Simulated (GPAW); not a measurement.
# Mg3GaO4 (Pm-3m) in GPAW: settings compared, part 2 of 2

GPAW 26.7.0. Earlier steps stand in the parts before.

## 4. Relaxation of cell and atoms, PBEsol+D3(BJ)

Input file run.py:

```python
from ase import Atoms
from ase.calculators.mixing import SumCalculator
from ase.filters import FrechetCellFilter
from ase.io import write
from ase.optimize import BFGS
from dftd3.ase import DFTD3
from gpaw import GPAW, PW, setup_paths

setup_paths.insert(0, '.')

atoms = Atoms(['Ga', 'Mg', 'Mg', 'Mg', 'O', 'O', 'O', 'O'],
              cell=[[4.363491, 0.0, 0.0],
                    [0.0, 4.363491, 0.0],
                    [0.0, 0.0, 4.363491]],
              scaled_positions=[[0.0, 0.0, 0.0],
                                [0.5, 0.5, 0.0],
                                [0.5, 0.0, 0.5],
                                [0.0, 0.5, 0.5],
                                [0.0, 0.5, 0.0],
                                [0.0, 0.0, 0.5],
                                [0.5, 0.5, 0.5],
                                [0.5, 0.0, 0.0]],
              pbc=True)

calc = GPAW(mode=PW(800),
            xc='PBEsol',
            kpts={'size': (5, 5, 5), 'gamma': True},
            occupations={'name': 'fermi-dirac', 'width': 0.05},
            nbands=48,
            convergence={'density': 1e-05, 'forces': 0.0001},
            maxiter=150,
            txt='gpaw.txt')
atoms.calc = SumCalculator([calc, DFTD3(method='pbesol', damping='d3bj')])
opt = BFGS(FrechetCellFilter(atoms), trajectory='relax.traj', logfile='-')
done = opt.run(fmax=0.02, steps=60)
calc.write('gs.gpw')
write('result.traj', atoms)
print('Converged:', done)
print('Cell:', atoms.cell.cellpar().round(4))
print('Volume:', round(atoms.get_volume(), 4))
print(atoms.get_scaled_positions().round(5))
```

Started as:

```
$ gpaw-setup -f PBEsol Ga Mg O
$ OMP_NUM_THREADS=1 python run.py
```

Run time: 2 min. Hardware: 1 thread of Arm Neoverse V2, shared host; peak memory 0.28 GiB.

Results (log left out):

| Quantity | Value |
| --- | --- |
| Free energy | -50.6748 eV |
| Relaxed volume | 9.87 Å³/atom |
| Relaxed cell | a = 4.290 Å, b = 4.290 Å, c = 4.290 Å, α = 90.00°, β = 90.00°, γ = 90.00° |
| Space group after relaxing (to 0.05 Å) | Pm-3m (No. 221) |
| Energy gained by relaxing | 12.5 meV/atom |
| Ionic steps | 4 |
| Pressure after relaxing | 0.0 GPa |
| Band gap on the k mesh | none (metal or under the smearing width) |
| Dispersion energy per atom | -0.233 eV |

Step by step:
| step | energy change (eV) | largest force (eV/Å) | pressure (GPa) | volume (Å³) |
| --- | --- | --- | --- | --- |
| 1 | 0.0000 | 0.0000 | -7.66 | 83.08 |
| 2 | -0.0101 | 0.0000 | -7.30 | 82.86 |
| 3 | -0.0994 | 0.0000 | 0.53 | 78.70 |
| 4 | -0.1000 | 0.0000 | -0.03 | 78.96 |

Final structure:
```
CELL_PARAMETERS angstrom
4.29013 0.00000 0.00000
0.00000 4.29013 0.00000
0.00000 0.00000 4.29013
ATOMIC_POSITIONS crystal
Ga 0.00000 0.00000 0.00000
Mg 0.50000 0.50000 0.00000
Mg 0.50000 0.00000 0.50000
Mg 0.00000 0.50000 0.50000
O 0.00000 0.50000 0.00000
O 0.00000 0.00000 0.50000
O 0.50000 0.50000 0.50000
O 0.50000 0.00000 0.00000
```

Levels at points of the mesh, in eV from the Fermi level:
```csv
k point,band 27,band 28,band 29,band 30,band 31,band 32
"(0.00, 0.00, 0.00)",-4.89,-4.89,-3.70,1.01,4.37,4.37
```

Caveat: the data sets keep Ga 3d, Li 1s and Be 1s frozen, and some such compounds lay over 1.5 % in volume off other programs; the real-space grid changes only in steps as the cell moves; an odd number of electrons without spin polarisation forces a metal; a magnetic or distorted state may lie lower; pairwise dispersion overbinds metals, which lowers pressure and volume.

## 5. Relaxation of cell and atoms, PBEsol+D3(BJ)+ATM

run.py, as its differences from that of step 4:

```diff
@@ -32,3 +32,3 @@
             txt='gpaw.txt')
-atoms.calc = SumCalculator([calc, DFTD3(method='pbesol', damping='d3bj')])
+atoms.calc = SumCalculator([calc, DFTD3(damping='d3bj', params_tweaks=dict(method='pbesol', atm=True))])
 opt = BFGS(FrechetCellFilter(atoms), trajectory='relax.traj', logfile='-')
```

Started as:

```
$ gpaw-setup -f PBEsol Ga Mg O
$ OMP_NUM_THREADS=1 python run.py
```

It took 2.1 min on 1 thread of Arm Neoverse V2, shared host; peak memory 0.27 GiB.

It converged, with:

| Quantity | Value |
| --- | --- |
| Free energy | -50.4931 eV |
| Relaxed volume | 9.91 Å³/atom |
| Relaxed cell | a = 4.296 Å, b = 4.296 Å, c = 4.296 Å, α = 90.00°, β = 90.00°, γ = 90.00° |
| Space group after relaxing (to 0.05 Å) | Pm-3m (No. 221) |
| Energy gained by relaxing | 10.4 meV/atom |
| Ionic steps | 4 |
| Pressure after relaxing | 0.0 GPa |
| Band gap on the k mesh | none (metal or under the smearing width) |
| Dispersion energy per atom | -0.210 eV |

The path:
```csv
step,energy change (eV),largest force (eV/Å),pressure (GPa),volume (Å³)
1,0.0000,0.0000,-7.02,83.08
2,-0.0084,0.0000,-6.69,82.88
3,-0.0828,0.0000,0.45,79.09
4,-0.0830,0.0000,-0.02,79.31
```

Final structure:
```
Ga Mg O
1.0
     4.29647    0.00000    0.00000
     0.00000    4.29647    0.00000
     0.00000    0.00000    4.29647
Ga Mg O
1 3 4
Cartesian
  0.0000 0.0000 0.0000
  2.1482 2.1482 0.0000
  2.1482 0.0000 2.1482
  0.0000 2.1482 2.1482
  0.0000 2.1482 0.0000
  0.0000 0.0000 2.1482
  2.1482 2.1482 2.1482
  2.1482 0.0000 0.0000
```

Levels at points of the mesh, in eV from the Fermi level:
| k point | band 27 | band 28 | band 29 | band 30 | band 31 | band 32 |
| --- | --- | --- | --- | --- | --- | --- |
| (0.00, 0.00, 0.00) | -4.85 | -4.85 | -3.70 | 1.01 | 4.40 | 4.40 |

Caveat: the data sets keep Ga 3d, Li 1s and Be 1s frozen, and some such compounds lay over 1.5 % in volume off other programs; the real-space grid changes only in steps as the cell moves; an odd number of electrons without spin polarisation forces a metal; a magnetic or distorted state may lie lower; pairwise dispersion overbinds metals, which lowers pressure and volume.

## 6. Relaxation of cell and atoms, PBEsol+D4

run.py, as its differences from that of step 5:

```diff
@@ -5,3 +5,3 @@
 from ase.optimize import BFGS
-from dftd3.ase import DFTD3
+from dftd4.ase import DFTD4
 from gpaw import GPAW, PW, setup_paths
@@ -32,3 +32,3 @@
             txt='gpaw.txt')
-atoms.calc = SumCalculator([calc, DFTD3(damping='d3bj', params_tweaks=dict(method='pbesol', atm=True))])
+atoms.calc = SumCalculator([calc, DFTD4(method='pbesol')])
 opt = BFGS(FrechetCellFilter(atoms), trajectory='relax.traj', logfile='-')
```

Potentials or basis: PAW data sets generated in the run's folder for this functional, pw.

Started as:

```
$ gpaw-setup -f PBEsol Ga Mg O
$ OMP_NUM_THREADS=1 python run.py
```

gpaw.txt:

```text
__  _  _
 | _ |_)|_||  |
 |__||  | ||/\| - 26.7.0

Input parameters:
  mode=PW(ecut=800.0),
  convergence={'density': 1e-05, 'forces': 0.0001},
  kpts=MonkhorstPack(size=(5, 5, 5), gamma=True),
  maxiter=150,
  nbands=48,
  occupations=Occupations(name='fermi-dirac', width=0.05),
  xc=XC(name='PBEsol')

Diagonalizing LCAO Hamiltonian
Converting LCAO to pw mode
    .----------.
   /|          |
  / |          |
 *  |          |
 |Mg|   O      |
 |  .----------.
 O /  Mg      /
 |/     Mg   /
 Ga---O-----*

Atoms  # Å, Bohr magnetons
|   | symbol |        x |        y |        z |    initial magnetic moments |
|---|--------|----------|----------|----------|-----------------------------|
| 0 |     Ga | 0.000000 | 0.000000 | 0.000000 | ( 0.0000,  0.0000,  0.0000) |
| 1 |     Mg | 2.181745 | 2.181745 | 0.000000 | ( 0.0000,  0.0000,  0.0000) |
| 2 |     Mg | 2.181745 | 0.000000 | 2.181745 | ( 0.0000,  0.0000,  0.0000) |
| 3 |     Mg | 0.000000 | 2.181745 | 2.181745 | ( 0.0000,  0.0000,  0.0000) |
| 4 |      O | 0.000000 | 2.181745 | 0.000000 | ( 0.0000,  0.0000,  0.0000) |
| 5 |      O | 0.000000 | 0.000000 | 2.181745 | ( 0.0000,  0.0000,  0.0000) |
| 6 |      O | 2.181745 | 2.181745 | 2.181745 | ( 0.0000,  0.0000,  0.0000) |
| 7 |      O | 2.181745 | 0.000000 | 0.000000 | ( 0.0000,  0.0000,  0.0000) |

Unit cell  # Å
| periodic |        x |        y |        z |  lengths |    angles |
|----------|----------|----------|----------|----------|-----------|
|      yes | 4.363491 | 0.000000 | 0.000000 | 4.363491 | 90.000000 |
|      yes | 0.000000 | 4.363491 | 0.000000 | 4.363491 | 90.000000 |
|      yes | 0.000000 | 0.000000 | 4.363491 | 4.363491 | 90.000000 |

Number of symmetries: 48
Symmetry operations  # r_c * U_cc + t_c -> r_c
|    | kind |            matrix            |
|----|------|------------------------------|
|  0 |  E   |  1, 0, 0,  0, 1, 0,  0, 0, 1 |
|  1 |  σ   |  1, 0, 0,  0, 1, 0,  0, 0,-1 |
|  2 |  σ   |  1, 0, 0,  0, 0, 1,  0, 1, 0 |
|  3 |  C4  |  1, 0, 0,  0, 0, 1,  0,-1, 0 |
|  4 |  C4  |  1, 0, 0,  0, 0,-1,  0, 1, 0 |
|  5 |  σ   |  1, 0, 0,  0, 0,-1,  0,-1, 0 |
|  6 |  σ   |  1, 0, 0,  0,-1, 0,  0, 0, 1 |
|  7 |  C2  |  1, 0, 0,  0,-1, 0,  0, 0,-1 |
|  8 |  σ   |  0, 1, 0,  1, 0, 0,  0, 0, 1 |
[... 561 lines left out ...]
No gap
No difference between direct/indirect transitions

Stress tensor  # eV/Ang^3
|         x |         y |        z |
|-----------|-----------|----------|
|  0.024033 | -0.000000 | 0.000000 |
| -0.000000 |  0.024033 | 0.000000 |
|  0.000000 |  0.000000 | 0.024033 |

Forces  # eV/Ang
|        x |        y |        z |
|----------|----------|----------|
|  0.00000 |  0.00000 |  0.00000 |  # Ga   0
|  0.00000 |  0.00000 | -0.00000 |  # Mg   1
|  0.00000 | -0.00000 |  0.00000 |  # Mg   2
| -0.00000 |  0.00000 |  0.00000 |  # Mg   3
| -0.00000 |  0.00000 |  0.00000 |  # O    4
| -0.00000 |  0.00000 |  0.00000 |  # O    5
| -0.00000 | -0.00000 | -0.00000 |  # O    6
|  0.00000 |  0.00000 |  0.00000 |  # O    7
[... 291 lines left out ...]
No gap
No difference between direct/indirect transitions

Stress tensor  # eV/Ang^3
|         x |         y |         z |
|-----------|-----------|-----------|
| -0.013772 |  0.000000 |  0.000000 |
|  0.000000 | -0.013772 | -0.000000 |
|  0.000000 | -0.000000 | -0.013772 |

Forces  # eV/Ang
|        x |        y |        z |
|----------|----------|----------|
| -0.00000 |  0.00000 | -0.00000 |  # Ga   0
|  0.00000 | -0.00000 |  0.00000 |  # Mg   1
|  0.00000 | -0.00000 |  0.00000 |  # Mg   2
| -0.00000 | -0.00000 |  0.00000 |  # Mg   3
|  0.00000 | -0.00000 |  0.00000 |  # O    4
|  0.00000 |  0.00000 |  0.00000 |  # O    5
| -0.00000 |  0.00000 |  0.00000 |  # O    6
|  0.00000 |  0.00000 |  0.00000 |  # O    7
[... 289 lines left out ...]
No gap
No difference between direct/indirect transitions

Stress tensor  # eV/Ang^3
|         x |         y |         z |
|-----------|-----------|-----------|
| -0.011616 | -0.000000 |  0.000000 |
| -0.000000 | -0.011616 | -0.000000 |
|  0.000000 | -0.000000 | -0.011616 |

Forces  # eV/Ang
|        x |        y |        z |
|----------|----------|----------|
| -0.00000 | -0.00000 | -0.00000 |  # Ga   0
|  0.00000 |  0.00000 | -0.00000 |  # Mg   1
|  0.00000 |  0.00000 |  0.00000 |  # Mg   2
| -0.00000 | -0.00000 | -0.00000 |  # Mg   3
|  0.00000 |  0.00000 |  0.00000 |  # O    4
|  0.00000 |  0.00000 | -0.00000 |  # O    5
|  0.00000 | -0.00000 |  0.00000 |  # O    6
| -0.00000 |  0.00000 |  0.00000 |  # O    7

# Writing to gs.gpw (mode='')
```

stdout:

```text
Step          Energy          fmax
BFGS:    0      -49.682394        0.379553
BFGS:    1      -49.688219        0.360839
BFGS:    2      -49.739727        0.020122
BFGS:    3      -49.740069        0.000837
Converged: True
Cell: [ 4.3069  4.3069  4.3069 90.     90.     90.    ]
Volume: 79.8898
[[0.  0.  0. ]
 [0.5 0.5 0. ]
 [0.5 0.  0.5]
 [0.  0.5 0.5]
 [0.  0.5 0. ]
 [0.  0.  0.5]
 [0.5 0.5 0.5]
 [0.5 0.  0. ]]
```

Wall time 2.2 min (1 thread of Arm Neoverse V2, shared host); peak memory 0.28 GiB.

Results:

```yaml
Free_energy: -49.7464 eV
Relaxed_volume: 9.99 Å³/atom
Relaxed_cell: a = 4.307 Å, b = 4.307 Å, c = 4.307 Å, α = 90.00°, β = 90.00°, γ = 90.00°
Space_group_after_relaxing_to_0.05_Å: Pm-3m (No. 221)
Energy_gained_by_relaxing: 7.2 meV/atom
Ionic_steps: 4
Pressure_after_relaxing: 0.0 GPa
Band_gap_on_the_k_mesh: none (metal or under the smearing width)
Dispersion_energy_per_atom: -0.115 eV
```

Step by step:
| step | energy change (eV) | largest force (eV/Å) | pressure (GPa) | volume (Å³) |
| --- | --- | --- | --- | --- |
| 1 | 0.0000 | 0.0000 | -5.86 | 83.08 |
| 2 | -0.0058 | 0.0000 | -5.58 | 82.91 |
| 3 | -0.0573 | 0.0000 | 0.32 | 79.72 |
| 4 | -0.0577 | 0.0000 | -0.01 | 79.89 |

Final structure:
```xyz
8
Lattice="4.3069 0.0000 0.0000 0.0000 4.3069 0.0000 0.0000 0.0000 4.3069" Properties=species:S:1:pos:R:3 pbc="T T T"
Ga    0.0000    0.0000    0.0000
Mg    2.1534    2.1534    0.0000
Mg    2.1534    0.0000    2.1534
Mg    0.0000    2.1534    2.1534
O     0.0000    2.1534    0.0000
O     0.0000    0.0000    2.1534
O     2.1534    2.1534    2.1534
O     2.1534    0.0000    0.0000
```

Caveat: the data sets keep Ga 3d, Li 1s and Be 1s frozen, and some such compounds lay over 1.5 % in volume off other programs; the real-space grid changes only in steps as the cell moves; an odd number of electrons without spin polarisation forces a metal; a magnetic or distorted state may lie lower; pairwise dispersion overbinds metals, which lowers pressure and volume.

## 7. Summary

| level | gap on the mesh (eV) | pressure (GPa) | relaxed volume (Å³/atom) |
| --- | --- | --- | --- |
| PBEsol | none | 0.1 | 10.09 |
| PBEsol+D3 | none | 0.0 | 9.94 |
| PBEsol+D3(BJ) | none | 0.0 | 9.87 |
| PBEsol+D3(BJ)+ATM | none | 0.0 | 9.91 |
| PBEsol+D4 | none | 0.0 | 9.99 |

Alike in all rows: task relaxation of cell and atoms; potentials or basis PAW data sets generated in the run's folder for this functional, pw; no spin polarisation; cell relaxed; k mesh 5 × 5 × 5; cutoff (eV) 800; smearing fermi-dirac 0.05 eV.

Caveats: the data sets keep Ga 3d, Li 1s and Be 1s frozen, and some such compounds lay over 1.5 % in volume off other programs; the real-space grid changes only in steps as the cell moves; an odd number of electrons without spin polarisation forces a metal; a magnetic or distorted state may lie lower; pairwise dispersion overbinds metals, which lowers pressure and volume (some runs).

Absolute energies hang on the potentials; compare differences alone.
